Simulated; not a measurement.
**CO on a Y(100) slab cut from the P6_3/mmc phase: a line through an energy map**

Aim: follow the energy of CO on a Y(100) slab cut from the P6_3/mmc phase (8 atoms of substrate and one adsorbate in a 2 × 1 cell) along one coordinate, height of C9 above the plane of Y7, with the other held at tilt of the C9-O10 axis from the surface normal = 45°.

Method: DFT PBE, scalar-relativistic, plane waves, PAW.

## 1. Starting point

It takes space group P1 (No. 1, triclinic). Conventional cell: a = 5.674 Å, b = 7.313 Å, c = 21.998 Å, α = 90.00°, β = 90.00°, γ = 90.00°. Y (site symmetry 1) is surrounded by 8 Y at 3.42 to 3.66 Å. Around Y (site symmetry 1) lie 10 Y at 3.38 to 3.66 Å. Y (site symmetry 1) has 8 Y at 3.46 to 3.66 Å as nearest neighbours. Y (site symmetry 1) has 1 C at 2.36 Å as nearest neighbours.

Coordinates:

```
Y C O
1.0
     7.31296    0.00000    0.00000
     0.00000    5.67401    0.00000
     0.00000    0.00000   21.99808
Y C O
8 1 1
Direct
  0.00000 0.75000 0.18183
  0.50000 0.75000 0.18183
  0.25000 0.25000 0.22982
  0.75000 0.25000 0.22982
  0.25000 0.75000 0.31309
  0.75000 0.75000 0.31309
  0.00000 0.25000 0.36358
  0.50000 0.25000 0.36358
  0.50000 0.25000 0.47086
  0.56076 0.37152 0.50815
```

This is the start of the line's first point, built on a substrate relaxed beforehand with the same method.

## 2. What is varied

Atoms count from 1 in the order of the input.

CO stands on one site of a rigid substrate while its tilt and height are varied at a fixed bond length.

- tilt of the C9-O10 axis from the surface normal: 7 values from 0 to 90 °
- height of C9 above the plane of Y7: 6 values from 2.36 to 3.91 Å

Nothing else is relaxed. Points are written as (first, second).

## 3. Grid point (45°, 2.36 Å)

The cell repeats along c, and a dipole correction in the vacuum removes the field between the copies.

input.yaml reads:

```yaml
crystal:
  lattice:
    - [7.3129608291, 0.0, 0.0]
    - [0.0, 5.6740148963, 0.0]
    - [0.0, 0.0, 21.9980757826]
  atoms:
    - { symbol: "Y", position: [0.0, 0.75, 0.1818340858] }
    - { symbol: "Y", position: [0.5, 0.75, 0.1818340858] }
    - { symbol: "Y", position: [0.25, 0.25, 0.2298171451] }
    - { symbol: "Y", position: [0.75, 0.25, 0.2298171451] }
    - { symbol: "Y", position: [0.25, 0.75, 0.3130925676] }
    - { symbol: "Y", position: [0.75, 0.75, 0.3130925676] }
    - { symbol: "Y", position: [0.0, 0.25, 0.3635806996] }
    - { symbol: "Y", position: [0.5, 0.25, 0.3635806996] }
    - { symbol: C, position: [0.5, 0.25, 0.4708628102] }
    - { symbol: O, position: [0.5607576087, 0.3715152174, 0.5081498836] }
basis:
  ecutwfc: 420
kpoints:
  mp_grid: { grid: [4, 5, 1] }
hamiltonian:
  xc: pbe
scf:
  occupations: { method: gaussian, width: 0.1 }
output:
  forces: true
  eigenvalues: true
efield:
  axis: 3
  dipole_correction: true
  ramp_width: 0.04
```

On the command line:

```sh
$ dft run input.yaml --threads 4 --pin off --max-ram 12288MiB --backend cpu --events-out ev --progress --plain --runs-dir out
```

What it wrote, cut to the lines that bear on the results:

```text
Warning: RAYON_NUM_THREADS=4 ignored (pool sized by the plan → 4); use --threads N
[...]
Pseudopotentials: kind: paw
Pseudopotential: Y, paw, valence charge 11, recommended cutoff 420 eV (normal), Y.paw
Pseudopotential: C, paw, valence charge 4, recommended cutoff 420 eV (normal), C.paw
Pseudopotential: O, paw, valence charge 6, recommended cutoff 420 eV (normal), O.paw
Functional definition: PBE
[...]
Crystal: 10 atoms, lattice volume = 912.785 Å³
Basis set: ecut = 420 eV, 17867 PW (Γ), exchange–correlation on 100×80×300 points (8 copies of the dense FFT grid, shifted against one another)
Bands: 59, of which v1, the nominal top of the filled ones, is band 49 counted from 1 (48 counted from 0)
Symmetry: 1 space group operations
Space group: P1 (ITA 1), of the structure as read, at distance tolerance 9.7e-5 Å
k-points: 11 of 20 (time reversal used)
[...]
SCF iter   1: F=—  HF=-31601.708652 eV  |F-HF|=—  |Δ(HF+E_count)|=         —  Δρ=4.31e-3  dr2=9.47e-1  ethr=1.77e-3  p=-0.206 e·Å  D=-4.08e-2 V/Å  ΔV_dip=0.90 eV  dr2_dipole=1.02e-1  V_vac-E_F(+/−)=3.82/2.92 eV  ⟨swp⟩=9.5  Hψ=3083  notcnv=0
[...]
SCF iter   9: F=-31601.654038 eV  HF=-31601.654038 eV  |F-HF|=1.53e-7  |Δ(HF+E_count)|=   1.07e-7  Δρ=1.97e-6  dr2=7.31e-8  ethr=1.02e-10  p=-0.139 e·Å  D=-2.75e-2 V/Å  ΔV_dip=0.61 eV  dr2_dipole=9.53e-10  V_vac-E_F(+/−)=3.82/3.21 eV  ⟨swp⟩=17.7  Hψ=3608  notcnv=0
[...]
SCF converged after 9 iterations
Free energy (F): -31601.654038 eV
[...]
E sigma→0 (E₀):  -31601.613550 eV
Entropy (-TS):   -0.080975 eV (-8.098 meV/atom)
Fermi energy:    0.490243 eV
Dipole field:    D = -0.027512 V/Å  (p = -0.138781 e·Å, saw-weighted, corrected)
Work function:   Φ+ = 3.8186 eV   Φ− = 3.2134 eV
Levels:          The Fermi level and band energies are counted from a zero that moves with the ramp; work functions are not
[...]
--- Forces (eV/Å), atoms counted from 1 ---
  atom   1  Y      0.01310569     0.02076675    -0.14400622
  atom   2  Y     -0.00225998    -0.02789279    -0.12740840
  atom   3  Y     -0.03775213    -0.00052093     0.10188908
  atom   4  Y      0.03991445     0.02133050     0.12270419
  atom   5  Y     -0.02000104    -0.01494905     0.00643100
  atom   6  Y      0.04000823     0.10279872    -0.01801219
  atom   7  Y      0.02952417    -0.01225552     0.01827210
  atom   8  Y     -0.20318832    -0.32914563    -0.69596873
[...]
--- Band table (eV; the first three rows and the last of 11) ---
[...]
```

It took 8.9 s on 4 threads of Intel Xeon Platinum 8488C (Sapphire Rapids), shared host; peak memory 1.6 GiB.

From the log: work function 3.82 eV (top face), 3.21 eV (bottom face); dipole along +c -0.139 e·Å per cell.

## 4. Point (45°, 2.80 Å)

Changes to input.yaml since step 3:

```diff
@@ -14,4 +14,4 @@
     - { symbol: "Y", position: [0.5, 0.25, 0.3635806996] }
-    - { symbol: C, position: [0.5, 0.25, 0.4708628102] }
-    - { symbol: O, position: [0.5607576087, 0.3715152174, 0.5081498836] }
+    - { symbol: C, position: [0.5, 0.25, 0.4908645597] }
+    - { symbol: O, position: [0.5607576087, 0.3715152174, 0.5281516331] }
 basis:
```

On the command line:

```sh
$ dft run input.yaml --threads 4 --pin off --max-ram 12288MiB --backend cpu --events-out ev --progress --plain --runs-dir out
```

What it wrote, cut to the lines that bear on the results:

```text
Warning: RAYON_NUM_THREADS=4 ignored (pool sized by the plan → 4); use --threads N
[...]
Pseudopotentials: kind: paw
Pseudopotential: Y, paw, valence charge 11, recommended cutoff 420 eV (normal), Y.paw
Pseudopotential: C, paw, valence charge 4, recommended cutoff 420 eV (normal), C.paw
Pseudopotential: O, paw, valence charge 6, recommended cutoff 420 eV (normal), O.paw
Functional definition: PBE
[...]
Crystal: 10 atoms, lattice volume = 912.785 Å³
Basis set: ecut = 420 eV, 17867 PW (Γ), exchange–correlation on 100×80×300 points (8 copies of the dense FFT grid, shifted against one another)
Bands: 59, of which v1, the nominal top of the filled ones, is band 49 counted from 1 (48 counted from 0)
Symmetry: 1 space group operations
Space group: P1 (ITA 1), of the structure as read, at distance tolerance 9.7e-5 Å
k-points: 11 of 20 (time reversal used)
[...]
SCF converged after 9 iterations
Free energy (F): -31601.622921 eV
[...]
E sigma→0 (E₀):  -31601.584551 eV
Entropy (-TS):   -0.076740 eV (-7.674 meV/atom)
Fermi energy:    0.591296 eV
Dipole field:    D = -0.016811 V/Å  (p = -0.084801 e·Å, saw-weighted, corrected)
Work function:   Φ+ = 3.5818 eV   Φ− = 3.2120 eV
Levels:          The Fermi level and band energies are counted from a zero that moves with the ramp; work functions are not
[...]
--- Forces (eV/Å), atoms counted from 1 ---
  atom   1  Y      0.01206913     0.01322109    -0.13754185
  atom   2  Y     -0.00780856    -0.02329202    -0.14398584
  atom   3  Y     -0.01048843     0.00724628     0.15707163
  atom   4  Y      0.01689642     0.01035721     0.16287560
  atom   5  Y      0.01552514    -0.01825116    -0.02670238
  atom   6  Y     -0.00038810     0.04534404    -0.01380458
  atom   7  Y     -0.01199172    -0.00147683     0.00311794
  atom   8  Y     -0.10750942    -0.22485750     0.44162735
[...]
--- Band table (eV; the first three rows and the last of 11) ---
[...]
```

It took 9.3 s on 4 threads of Intel Xeon Platinum 8488C (Sapphire Rapids), shared host; peak memory 1.6 GiB.

This gives work function 3.58 eV (top face), 3.21 eV (bottom face); dipole along +c -0.085 e·Å per cell.

## 5. Grid point (45°, 3.06 Å)

Changes to input.yaml since step 4:

```diff
@@ -14,4 +14,4 @@
     - { symbol: "Y", position: [0.5, 0.25, 0.3635806996] }
-    - { symbol: C, position: [0.5, 0.25, 0.4908645597] }
-    - { symbol: O, position: [0.5607576087, 0.3715152174, 0.5281516331] }
+    - { symbol: C, position: [0.5, 0.25, 0.5026837752] }
+    - { symbol: O, position: [0.5607576087, 0.3715152174, 0.5399708486] }
 basis:
```

On the command line:

```sh
$ dft run input.yaml --threads 4 --pin off --max-ram 12288MiB --backend cpu --events-out ev --progress --plain --runs-dir out
```

What it wrote, cut to the lines that bear on the results:

```text
Warning: RAYON_NUM_THREADS=4 ignored (pool sized by the plan → 4); use --threads N
[...]
Pseudopotentials: kind: paw
Pseudopotential: Y, paw, valence charge 11, recommended cutoff 420 eV (normal), Y.paw
Pseudopotential: C, paw, valence charge 4, recommended cutoff 420 eV (normal), C.paw
Pseudopotential: O, paw, valence charge 6, recommended cutoff 420 eV (normal), O.paw
Functional definition: PBE
[...]
Crystal: 10 atoms, lattice volume = 912.785 Å³
Basis set: ecut = 420 eV, 17867 PW (Γ), exchange–correlation on 100×80×300 points (8 copies of the dense FFT grid, shifted against one another)
Bands: 59, of which v1, the nominal top of the filled ones, is band 49 counted from 1 (48 counted from 0)
Symmetry: 1 space group operations
Space group: P1 (ITA 1), of the structure as read, at distance tolerance 9.7e-5 Å
k-points: 11 of 20 (time reversal used)
[...]
SCF converged after 9 iterations
Free energy (F): -31601.505708 eV
[...]
E sigma→0 (E₀):  -31601.468281 eV
Entropy (-TS):   -0.074854 eV (-7.485 meV/atom)
Fermi energy:    0.632703 eV
Dipole field:    D = -0.012077 V/Å  (p = -0.060923 e·Å, saw-weighted, corrected)
Work function:   Φ+ = 3.4810 eV   Φ− = 3.2152 eV
Levels:          The Fermi level and band energies are counted from a zero that moves with the ramp; work functions are not
[...]
--- Forces (eV/Å), atoms counted from 1 ---
  atom   1  Y      0.01017362     0.00952139    -0.14277475
  atom   2  Y     -0.00796891    -0.01819560    -0.15250674
  atom   3  Y     -0.00364515     0.00869667     0.17561445
  atom   4  Y      0.00901879     0.00653666     0.17598471
  atom   5  Y      0.01805841    -0.01821897    -0.03184643
  atom   6  Y     -0.00707323     0.02497489    -0.00950303
  atom   7  Y     -0.01934271     0.00105112    -0.00425856
  atom   8  Y     -0.06246439    -0.15980436     0.41627399
[...]
--- Band table (eV; the first three rows and the last of 11) ---
[...]
```

Wall time 9 s (4 threads of Intel Xeon Platinum 8488C (Sapphire Rapids), shared host); peak memory 1.6 GiB.

This gives work function 3.48 eV (top face), 3.22 eV (bottom face); dipole along +c -0.061 e·Å per cell.

## 6. The run at (45°, 3.41 Å)

Changes to input.yaml since step 5:

```diff
@@ -14,4 +14,4 @@
     - { symbol: "Y", position: [0.5, 0.25, 0.3635806996] }
-    - { symbol: C, position: [0.5, 0.25, 0.5026837752] }
-    - { symbol: O, position: [0.5607576087, 0.3715152174, 0.5399708486] }
+    - { symbol: C, position: [0.5, 0.25, 0.5185942578] }
+    - { symbol: O, position: [0.5607576087, 0.3715152174, 0.5558813312] }
 basis:
```

On the command line:

```sh
$ dft run input.yaml --threads 4 --pin off --max-ram 12288MiB --backend cpu --events-out ev --progress --plain --runs-dir out
```

What it wrote, cut to the lines that bear on the results:

```text
Warning: RAYON_NUM_THREADS=4 ignored (pool sized by the plan → 4); use --threads N
[...]
Pseudopotentials: kind: paw
Pseudopotential: Y, paw, valence charge 11, recommended cutoff 420 eV (normal), Y.paw
Pseudopotential: C, paw, valence charge 4, recommended cutoff 420 eV (normal), C.paw
Pseudopotential: O, paw, valence charge 6, recommended cutoff 420 eV (normal), O.paw
Functional definition: PBE
[...]
Crystal: 10 atoms, lattice volume = 912.785 Å³
Basis set: ecut = 420 eV, 17867 PW (Γ), exchange–correlation on 100×80×300 points (8 copies of the dense FFT grid, shifted against one another)
Bands: 59, of which v1, the nominal top of the filled ones, is band 49 counted from 1 (48 counted from 0)
Symmetry: 1 space group operations
Space group: P1 (ITA 1), of the structure as read, at distance tolerance 9.7e-5 Å
k-points: 11 of 20 (time reversal used)
[...]
WARN: efield: at this solve's end the planar-averaged density reaches 1.18e-5 e/Å³ inside the ramp window [0.8034, 0.9343] (bound 1e-5 e/Å³); the window's nearer edge stands 5.44 Å from this solve's nearest atom along the axis. Its work functions, free energy, forces, stress, dipole, [...]
SCF converged after 10 iterations
Free energy (F): -31601.381560 eV
[...]
E sigma→0 (E₀):  -31601.344899 eV
Entropy (-TS):   -0.073322 eV (-7.332 meV/atom)
Fermi energy:    0.667886 eV
Dipole field:    D = -0.008000 V/Å  (p = -0.040357 e·Å, saw-weighted, corrected)
Work function:   Φ+ = 3.3944 eV   Φ− = 3.2183 eV
Levels:          The Fermi level and band energies are counted from a zero that moves with the ramp; work functions are not
Vacuum region:   at the solve's end the planar-averaged density reaches 1.18e-5 e/Å³ inside the ramp window [0.8034, 0.9343] (bound 1e-5 e/Å³)
[...]
--- Forces (eV/Å), atoms counted from 1 ---
  atom   1  Y      0.00728290     0.00576494    -0.15259557
  atom   2  Y     -0.00637108    -0.01137448    -0.16036541
  atom   3  Y     -0.00052949     0.00743459     0.18629693
  atom   4  Y      0.00376875     0.00379801     0.18349379
  atom   5  Y      0.01268640    -0.01498651    -0.02921171
  atom   6  Y     -0.00660820     0.00915453    -0.00535500
  atom   7  Y     -0.01922403     0.00155603    -0.00847382
  atom   8  Y     -0.02500274    -0.09302357     0.26584061
[...]
--- Band table (eV; the first three rows and the last of 11) ---
[...]
```

It took 9.6 s on 4 threads of Intel Xeon Platinum 8488C (Sapphire Rapids), shared host; peak memory 1.6 GiB.

From the log: work function 3.39 eV (top face), 3.22 eV (bottom face); dipole along +c -0.040 e·Å per cell.

## 7. Grid point (45°, 3.91 Å)

Changes to input.yaml since step 6:

```diff
@@ -14,4 +14,4 @@
     - { symbol: "Y", position: [0.5, 0.25, 0.3635806996] }
-    - { symbol: C, position: [0.5, 0.25, 0.5185942578] }
-    - { symbol: O, position: [0.5607576087, 0.3715152174, 0.5558813312] }
+    - { symbol: C, position: [0.5, 0.25, 0.5413235185] }
+    - { symbol: O, position: [0.5607576087, 0.3715152174, 0.5786105919] }
 basis:
```

On the command line:

```sh
$ dft run input.yaml --threads 4 --pin off --max-ram 12288MiB --backend cpu --events-out ev --progress --plain --runs-dir out
```

What it wrote, cut to the lines that bear on the results:

```text
Warning: RAYON_NUM_THREADS=4 ignored (pool sized by the plan → 4); use --threads N
[...]
Pseudopotentials: kind: paw
Pseudopotential: Y, paw, valence charge 11, recommended cutoff 420 eV (normal), Y.paw
Pseudopotential: C, paw, valence charge 4, recommended cutoff 420 eV (normal), C.paw
Pseudopotential: O, paw, valence charge 6, recommended cutoff 420 eV (normal), O.paw
Functional definition: PBE
[...]
Crystal: 10 atoms, lattice volume = 912.785 Å³
Basis set: ecut = 420 eV, 17867 PW (Γ), exchange–correlation on 100×80×300 points (8 copies of the dense FFT grid, shifted against one another)
Bands: 59, of which v1, the nominal top of the filled ones, is band 49 counted from 1 (48 counted from 0)
Symmetry: 1 space group operations
Space group: P1 (ITA 1), of the structure as read, at distance tolerance 9.7e-5 Å
k-points: 11 of 20 (time reversal used)
[...]
WARN: efield: at this solve's end the planar-averaged density reaches 1.55e-5 e/Å³ inside the ramp window [0.8148, 0.9457] (bound 1e-5 e/Å³); the window's nearer edge stands 5.19 Å from this solve's nearest atom along the axis. Its work functions, free energy, forces, stress, dipole, [...]
SCF converged after 10 iterations
Free energy (F): -31601.284219 eV
[...]
E sigma→0 (E₀):  -31601.248430 eV
Entropy (-TS):   -0.071578 eV (-7.158 meV/atom)
Fermi energy:    0.694607 eV
Dipole field:    D = -0.004819 V/Å  (p = -0.024308 e·Å, saw-weighted, corrected)
Work function:   Φ+ = 3.3269 eV   Φ− = 3.2207 eV
Levels:          The Fermi level and band energies are counted from a zero that moves with the ramp; work functions are not
Vacuum region:   at the solve's end the planar-averaged density reaches 1.55e-5 e/Å³ inside the ramp window [0.8148, 0.9457] (bound 1e-5 e/Å³)
[...]
--- Forces (eV/Å), atoms counted from 1 ---
  atom   1  Y      0.00415382     0.00261565    -0.16268638
  atom   2  Y     -0.00385736    -0.00508915    -0.16572930
  atom   3  Y     -0.00003819     0.00422706     0.18815801
  atom   4  Y      0.00128911     0.00202514     0.18500720
  atom   5  Y      0.00452256    -0.00885188    -0.02088731
  atom   6  Y     -0.00223758     0.00076263    -0.00361752
  atom   7  Y     -0.01269935     0.00053942    -0.00773038
  atom   8  Y     -0.00408679    -0.04055826     0.11512758
[...]
--- Band table (eV; the first three rows and the last of 11) ---
[...]
```

Wall time 8.8 s (4 threads of Intel Xeon Platinum 8488C (Sapphire Rapids), shared host); peak memory 1.6 GiB.

Read from this run: work function 3.33 eV (top face), 3.22 eV (bottom face); dipole along +c -0.024 e·Å per cell.

## 8. The line in numbers

| height of C9 above the plane of Y7 (Å) | step | energy (eV) | slope (eV per Å) | work function of the top face (eV) | dipole moment (e·Å) |
| --- | --- | --- | --- | --- | --- |
| 2.36 | 3 | 0.045 | −0.74 | 3.82 | −0.139 |
| 2.58 | – | 0.00 | 0.18 | 3.69 | −0.110 |
| 2.80 | 4 | 0.08 | 0.44 | 3.58 | −0.085 |
| 3.06 | 5 | 0.19 | 0.43 | 3.48 | −0.061 |
| 3.41 | 6 | 0.32 | 0.28 | 3.39 | −0.040 |
| 3.91 | 7 | 0.41 | 0.13 | 3.33 | −0.024 |

Energies count from the lowest point of the line. Rows without a step come from runs not printed here or follow by symmetry. 

In words: The lowest point of the line is at 2.58 Å. Energies and slopes round the minimum, fitted together, put the minimum at 2.515 Å, with a curvature of about 3.2 eV per Å². The highest point, at 3.91 Å, lies 0.41 eV above the lowest. This is one cut through a surface in two coordinates; the map's lowest point lies off it.
